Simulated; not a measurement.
# C₆H₁₃N₃Zr: one molecule under many settings, part 2 of 2

Gaussian basis; the settings change from run to run.

### Step 8. revPBE0/STO-3G

Set apart from the defaults: atoms shaken by 0.15 Å, finite nuclei, D3(BJ) dispersion.

The input, in.yaml:

```yaml
crystal:
  periodic: [false, false, false]
  atoms:
    - {symbol: C, position_ang: [0.348580, 2.656706, -0.284163]}
    - {symbol: C, position_ang: [-0.340437, 1.468988, 0.333338]}
    - {symbol: C, position_ang: [-0.319807, 0.882238, 1.395338]}
    - {symbol: C, position_ang: [-1.095728, -0.027858, 1.396644]}
    - {symbol: C, position_ang: [-1.979083, -0.080346, 0.357608]}
    - {symbol: C, position_ang: [-1.713044, 0.822302, -0.585596]}
    - {symbol: Zr, position_ang: [0.127998, -1.020098, -0.002665]}
    - {symbol: N, position_ang: [-0.689701, -2.390225, -1.191391]}
    - {symbol: N, position_ang: [1.375144, -1.982044, 1.057752]}
    - {symbol: N, position_ang: [1.681901, -0.027436, -1.582923]}
    - {symbol: H, position_ang: [-0.002319, 3.914008, 0.088718]}
    - {symbol: H, position_ang: [0.584707, 2.436419, -1.380004]}
    - {symbol: H, position_ang: [1.350046, 2.675407, -0.022138]}
    - {symbol: H, position_ang: [0.641519, 1.243361, 2.062006]}
    - {symbol: H, position_ang: [-1.434519, -0.407294, 2.372902]}
    - {symbol: H, position_ang: [-2.876370, -0.672386, 0.391227]}
    - {symbol: H, position_ang: [-1.779540, 0.944547, -1.437175]}
    - {symbol: H, position_ang: [-1.320759, -2.723864, -2.157208]}
    - {symbol: H, position_ang: [-0.510744, -3.347383, -1.126836]}
    - {symbol: H, position_ang: [1.027057, -2.238376, 2.363819]}
    - {symbol: H, position_ang: [2.363770, -2.043909, 1.289153]}
    - {symbol: H, position_ang: [1.704155, -0.590035, -2.370265]}
    - {symbol: H, position_ang: [2.270223, 0.939514, -1.530396]}
basis:
  gaussian: {orbitals: STO-3G, nuclear_model: gaussian}
hamiltonian: {xc: {name: revPBE0}, dispersion: d3bj}
```

Command:

```console
$ dft run in.yaml --threads 4 --pin off --events-out ev --progress --plain --max-ram 66560MiB --backend cpu
```

The program printed:

```text
Functional definition: revPBE0
  name "revPBE0"
  cite "Zhang & Yang, Phys. Rev. Lett. 80, 890 (1998) doi:10.1103/PhysRevLett.80.890"
  cite "Adamo & Barone, J. Chem. Phys. 110, 6158 (1999) doi:10.1063/1.478522"
  cite "Perdew, Burke & Ernzerhof, Phys. Rev. Lett. 77, 3865 (1996) doi:10.1103/PhysRevLett.77.3865"
  parameter a = 0.25
  parameter kappa = 1.245
  parameter beta = 0.06672455060314922
  exchange = (1 - a)*pbe_x(kappa = kappa, mu = beta*pi^2/3) + a*exact_x
  correlation = pbe_c(beta = beta)
1149 factors; integrals over basis functions are off by at most 5.8e-5 eV
mean field evaluation 1: about -106120.6427 eV, gradient 3.4e1 eV
mean field evaluation 2: about -106090.4263 eV, gradient 9.4e1 eV
mean field evaluation 4: about -106124.4554 eV, gradient 4.2e0 eV
mean field evaluation 8: about -106124.3737 eV, gradient 5.2e-1 eV
mean field evaluation 16: about -106124.3748 eV, gradient 4.0e-4 eV
mean field -106124.37484248 eV, -3899.9988417761 hartree, gradient 3.4e-5 eV, S^2 0.000000; 0 other end points of the search recorded, 0 dependent functions left out
reference -106124.37487819 eV, -3899.9988430884 hartree; 55, 55 occupied and 30, 30 virtual orbitals, 1149 factors
Total energy: -106125.82705780 eV, -3900.0522097048 hartree
```

Wall time 6 s (4 threads, shared host).

### Step 9. MP2/def2-mTZVP

Options: charge +1, multiplicity 2, a point charge of 1.00 e beside it.

The input, in.yaml:

```yaml
crystal:
  periodic: [false, false, false]
  atoms:
    - {symbol: C, position_ang: [0.354044, 2.654131, -0.371808]}
    - {symbol: C, position_ang: [-0.406284, 1.507754, 0.203710]}
    - {symbol: C, position_ang: [-0.227887, 0.936527, 1.480349]}
    - {symbol: C, position_ang: [-1.199365, -0.073830, 1.663939]}
    - {symbol: C, position_ang: [-1.994474, -0.124466, 0.500849]}
    - {symbol: C, position_ang: [-1.498520, 0.837557, -0.402091]}
    - {symbol: Zr, position_ang: [0.314186, -0.935464, -0.170057]}
    - {symbol: N, position_ang: [-0.591785, -2.420565, -1.261451]}
    - {symbol: N, position_ang: [1.425003, -1.937500, 1.235406]}
    - {symbol: N, position_ang: [1.699176, -0.145037, -1.463118]}
    - {symbol: H, position_ang: [-0.157912, 3.599255, -0.167145]}
    - {symbol: H, position_ang: [0.455191, 2.559738, -1.454627]}
    - {symbol: H, position_ang: [1.354628, 2.726678, 0.060145]}
    - {symbol: H, position_ang: [0.540193, 1.211352, 2.189667]}
    - {symbol: H, position_ang: [-1.311107, -0.697804, 2.539062]}
    - {symbol: H, position_ang: [-2.813694, -0.804190, 0.320740]}
    - {symbol: H, position_ang: [-1.879371, 1.035533, -1.394918]}
    - {symbol: H, position_ang: [-1.397672, -2.366496, -1.867560]}
    - {symbol: H, position_ang: [-0.354177, -3.394797, -1.131991]}
    - {symbol: H, position_ang: [1.197442, -2.168149, 2.191341]}
    - {symbol: H, position_ang: [2.404922, -2.136730, 1.083772]}
    - {symbol: H, position_ang: [1.943027, -0.624727, -2.319315]}
    - {symbol: H, position_ang: [2.144446, 0.761240, -1.464912]}
basis:
  gaussian: {orbitals: def2-mTZVP, point_charges: [{charge: 1.00, position_ang: [5.655, 0.914, 0.665]}]}
total_charge: 1
magnetization: {spin_polarized: true, initial_magnetization: 1}
hamiltonian: {xc: {name: HF}}
correlation: {method: mp2}
output: {forces: true}
```

The command is unchanged.

The program printed:

```text
Functional definition: HF
  name "HF"
  cite "Fock, Z. Phys. 61, 126 (1930) doi:10.1007/BF01340294"
  parent pbe
  exchange = exact_x
  correlation = 0
2372 factors; integrals over basis functions are off by at most 1.3e-3 eV
mean field evaluation 1: about -12080.8675 eV, gradient 5.9e1 eV
mean field evaluation 2: about -12080.8823 eV, gradient 5.9e1 eV
mean field evaluation 4: about -12095.8146 eV, gradient 5.6e0 eV
mean field evaluation 8: about -12096.1309 eV, gradient 5.0e-1 eV
mean field evaluation 16: about -12096.1536 eV, gradient 1.7e-4 eV
mean field evaluation 32: about -12095.9881 eV, gradient 2.2e0 eV
mean field evaluation 64: about -12094.5216 eV, gradient 1.1e1 eV
mean field -12096.57085877 eV, -444.5407797095 hartree, gradient 2.0e-6 eV, S^2 0.761034; 11 other end points of the search recorded, 0 dependent functions left out
9 core orbitals not correlated: weight in the atoms' cores, before any rotation towards them, 1.000 or more for the frozen orbitals, at most 0.000 for the correlated occupied ones
reference -12096.57085877 eV, -444.5407797095 hartree; 32, 31 occupied and 202, 203 virtual orbitals, 2372 factors
second order -42.76621245 eV of doubles, -0.00000000 eV of singles
the calculation of the forces begins
Total energy: -12139.33707121 eV, -446.1124090289 hartree
Atom 0 at     0.354044     2.654131    -0.371808 Å, force     0.024751     0.225683    -0.139637 eV/Å
Atom 1 at    -0.406284     1.507754     0.203710 Å, force     0.156143     0.004970    -0.533359 eV/Å
Atom 2 at    -0.227887     0.936527     1.480349 Å, force     0.220669    -0.410425     0.170704 eV/Å
Atom 3 at    -1.199365    -0.073830     1.663939 Å, force     0.162495    -0.420146     0.258521 eV/Å
Atom 4 at    -1.994474    -0.124466     0.500849 Å, force    -0.005792    -0.625980    -0.101505 eV/Å
Atom 5 at    -1.498520     0.837557    -0.402091 Å, force     0.188719     0.117990    -0.475788 eV/Å
Atom 6 at     0.314186    -0.935464    -0.170057 Å, force     1.958636     4.052956     2.786505 eV/Å
Atom 7 at    -0.591785    -2.420565    -1.261451 Å, force    -1.792569    -2.258402    -1.320058 eV/Å
Atom 8 at     1.425003    -1.937500     1.235406 Å, force    -0.335849     0.229734    -0.596830 eV/Å
Atom 9 at     1.699176    -0.145037    -1.463118 Å, force    -0.147732    -0.272401     0.589594 eV/Å
Atom 10 at    -0.157912     3.599255    -0.167145 Å, force     0.049976    -0.117316    -0.007114 eV/Å
Atom 11 at     0.455191     2.559738    -1.454627 Å, force    -0.069024     0.041733     0.054250 eV/Å
Atom 12 at     1.354628     2.726678     0.060145 Å, force    -0.045938     0.012390     0.048242 eV/Å
Atom 13 at     0.540193     1.211352     2.189667 Å, force    -0.062107     0.073181     0.113229 eV/Å
Atom 14 at    -1.311107    -0.697804     2.539062 Å, force    -0.085706     0.055373     0.095387 eV/Å
Atom 15 at    -2.813694    -0.804190     0.320740 Å, force    -0.260839     0.092085     0.098313 eV/Å
Atom 16 at    -1.879371     1.035533    -1.394918 Å, force    -0.095651     0.109207    -0.021230 eV/Å
Atom 17 at    -1.397672    -2.366496    -1.867560 Å, force    -0.453218    -0.031463    -0.684603 eV/Å
Atom 18 at    -0.354177    -3.394797    -1.131991 Å, force     0.091773    -0.785854    -0.059965 eV/Å
Atom 19 at     1.197442    -2.168149     2.191341 Å, force    -0.118665    -0.100299     0.408798 eV/Å
Atom 20 at     2.404922    -2.136730     1.083772 Å, force     0.285730    -0.241062    -0.049614 eV/Å
Atom 21 at     1.943027    -0.624727    -2.319315 Å, force     0.279046    -0.216315    -0.418318 eV/Å
Atom 22 at     2.144446     0.761240    -1.464912 Å, force    -0.133768     0.425985    -0.248759 eV/Å
Dipole moment:    -0.676170    -1.079632    -0.683979 e Å
```

Run time: 4.2 min. Hardware: 4 threads, shared host.

Largest force 5.294 eV/Å, ⟨S²⟩ 0.761.

### Step 10. SVWN5/x2c-TZVPPall

Options: high accuracy.

Changes to in.yaml since step 9:

```diff
@@ -27,7 +27,5 @@
 basis:
-  gaussian: {orbitals: def2-mTZVP, point_charges: [{charge: 1.00, position_ang: [5.655, 0.914, 0.665]}]}
-total_charge: 1
-magnetization: {spin_polarized: true, initial_magnetization: 1}
-hamiltonian: {xc: {name: HF}}
-correlation: {method: mp2}
+  gaussian: {orbitals: x2c-TZVPPall}
+hamiltonian: {xc: {name: SVWN5}}
+accuracy: high
 output: {forces: true}
```

Command:

```console
$ dft run in.yaml --threads 4 --pin off --events-out ev --progress --plain --max-ram 66560MiB --backend cuda --devices 0, --max-vram 37GiB
```

The program printed:

```text
Functional definition: SVWN5
  name "SVWN5"
  cite "Dirac, Proc. Camb. Phil. Soc. 26, 376 (1930) doi:10.1017/S0305004100016108"
  cite "Slater, Phys. Rev. 81, 385 (1951) doi:10.1103/PhysRev.81.385"
  cite "Vosko, Wilk & Nusair, Can. J. Phys. 58, 1200 (1980) doi:10.1139/p80-159"
  exchange = slater_x
  correlation = vwn5_c
9701 factors; integrals over basis functions are off by at most 1.4e-7 eV
mean field evaluation 1: about -108568.8921 eV, gradient 1.6e2 eV
mean field evaluation 2: about -108353.4614 eV, gradient 3.3e2 eV
mean field evaluation 4: about -108615.5455 eV, gradient 4.5e1 eV
mean field evaluation 8: about -108620.0969 eV, gradient 8.7e-1 eV
mean field evaluation 16: about -108620.0829 eV, gradient 6.8e-3 eV
mean field evaluation 32: about -108620.0829 eV, gradient 2.2e-7 eV
mean field -108620.08292658 eV, -3991.7144222153 hartree, gradient 6.3e-8 eV, S^2 0.000000; 0 other end points of the search recorded, 0 dependent functions left out
the calculation of the forces begins
reference -108620.08293424 eV, -3991.7144224967 hartree; 55, 55 occupied and 485, 485 virtual orbitals, 9701 factors
Total energy: -108620.08293424 eV, -3991.7144224967 hartree
Relativity: scalar
Atom 0 at     0.354044     2.654131    -0.371808 Å, force    -0.299985    -0.497200     0.249216 eV/Å
Atom 1 at    -0.406284     1.507754     0.203710 Å, force     0.144097     0.066712    -0.116598 eV/Å
Atom 2 at    -0.227887     0.936527     1.480349 Å, force    -0.253190    -0.184354    -0.310600 eV/Å
Atom 3 at    -1.199365    -0.073830     1.663939 Å, force     0.145564     0.182817    -0.390925 eV/Å
Atom 4 at    -1.994474    -0.124466     0.500849 Å, force     0.406936     0.195877     0.007406 eV/Å
Atom 5 at    -1.498520     0.837557    -0.402091 Å, force     0.214534    -0.139004     0.359004 eV/Å
Atom 6 at     0.314186    -0.935464    -0.170057 Å, force    -0.158102     0.138207     0.094544 eV/Å
Atom 7 at    -0.591785    -2.420565    -1.261451 Å, force     0.378300     0.580384     0.341468 eV/Å
Atom 8 at     1.425003    -1.937500     1.235406 Å, force    -0.454286     0.305717    -0.543758 eV/Å
Atom 9 at     1.699176    -0.145037    -1.463118 Å, force    -0.490378    -0.296474     0.535959 eV/Å
Atom 10 at    -0.157912     3.599255    -0.167145 Å, force    -0.119950     0.237873     0.043306 eV/Å
Atom 11 at     0.455191     2.559738    -1.454627 Å, force     0.028734    -0.049271    -0.312756 eV/Å
Atom 12 at     1.354628     2.726678     0.060145 Å, force     0.265948     0.012057     0.120670 eV/Å
Atom 13 at     0.540193     1.211352     2.189667 Å, force     0.244318     0.087590     0.212911 eV/Å
Atom 14 at    -1.311107    -0.697804     2.539062 Å, force    -0.029799    -0.191918     0.266207 eV/Å
Atom 15 at    -2.813694    -0.804190     0.320740 Å, force    -0.249450    -0.216298    -0.059749 eV/Å
Atom 16 at    -1.879371     1.035533    -1.394918 Å, force    -0.105728     0.068752    -0.304817 eV/Å
Atom 17 at    -1.397672    -2.366496    -1.867560 Å, force    -0.379513     0.059346    -0.280704 eV/Å
Atom 18 at    -0.354177    -3.394797    -1.131991 Å, force     0.132020    -0.437201     0.087068 eV/Å
Atom 19 at     1.197442    -2.168149     2.191341 Å, force    -0.144392    -0.098078     0.451530 eV/Å
Atom 20 at     2.404922    -2.136730     1.083772 Å, force     0.445996    -0.071909    -0.100757 eV/Å
Atom 21 at     1.943027    -0.624727    -2.319315 Å, force     0.086377    -0.243947    -0.387784 eV/Å
Atom 22 at     2.144446     0.761240    -1.464912 Å, force     0.191949     0.490324     0.039157 eV/Å
Dipole moment:     0.025923     0.044383    -0.027219 e Å
```

Wall time 54 s (1 × H100 (card shared with other runs) with 4 threads, shared host); peak host memory 2.6 GiB.

Largest force 0.785 eV/Å, dipole 0.28 D.

### Step 11. The runs in one table

```csv
level,charge,multiplicity,geometry,functions,energy (eV),time
revPBE/def2-TZVPD,0,1,relaxed,490,-12190.664,23 s
rPW86-PBE/def2-mTZVPP,0,1,relaxed,284,-12219.151,16 s
SVWN5/def2-mTZVP,0,1,relaxed,243,-12093.197,7.5 s
SVWN5/def2-mTZVP,-1,2,relaxed,243,-12092.314,99 s
r2SCAN0/def2-mTZVPP,0,1,relaxed,284,-12184.276,20 s
PBE-QIDH/STO-3G,-1,2,shaken,85,-106101.435,38 s
revPBE0/STO-3G,0,1,shaken,85,-106125.827,6 s
MP2/def2-mTZVP,1,2,"relaxed, point charge",243,-12139.337,4.2 min
SVWN5/x2c-TZVPPall,0,1,relaxed,540,-108620.083,54 s
```

### Step 12. Results

What follows sums up all 2 parts.

| quantity | value |
| --- | --- |
| runs | 9 |
| quickest | revPBE0/STO-3G, 6 s |
| slowest | MP2/def2-mTZVP, 4.2 min |
| spread of total energies, same state and geometry | 96526.9 eV |
| dipole, same state and geometry | 0.28 to 0.34 D |

Run time spans a factor of 42, from revPBE0/STO-3G to MP2/def2-mTZVP. The jobs differ in tasks and options as well as level. Total energies at one charge and spin differ by 96527 eV between levels, so only differences within one level mean anything. Some of these runs are scalar-relativistic and others not, which shifts the totals of all-electron atoms past neon by eV; core potentials, where a basis has them, take the core out of the total altogether. At the PBE0-D4/def2-TZVP geometry and in the same state, runs without warnings or point charges leave forces up to 0.78 eV/Å (SVWN5/x2c-TZVPPall).

Hardware used for the timed runs behind this: 4 threads (processor not recorded), plus one NVIDIA H100 GPU for 2 of the runs. Some GPUs were shared with other jobs. The program was a development build.
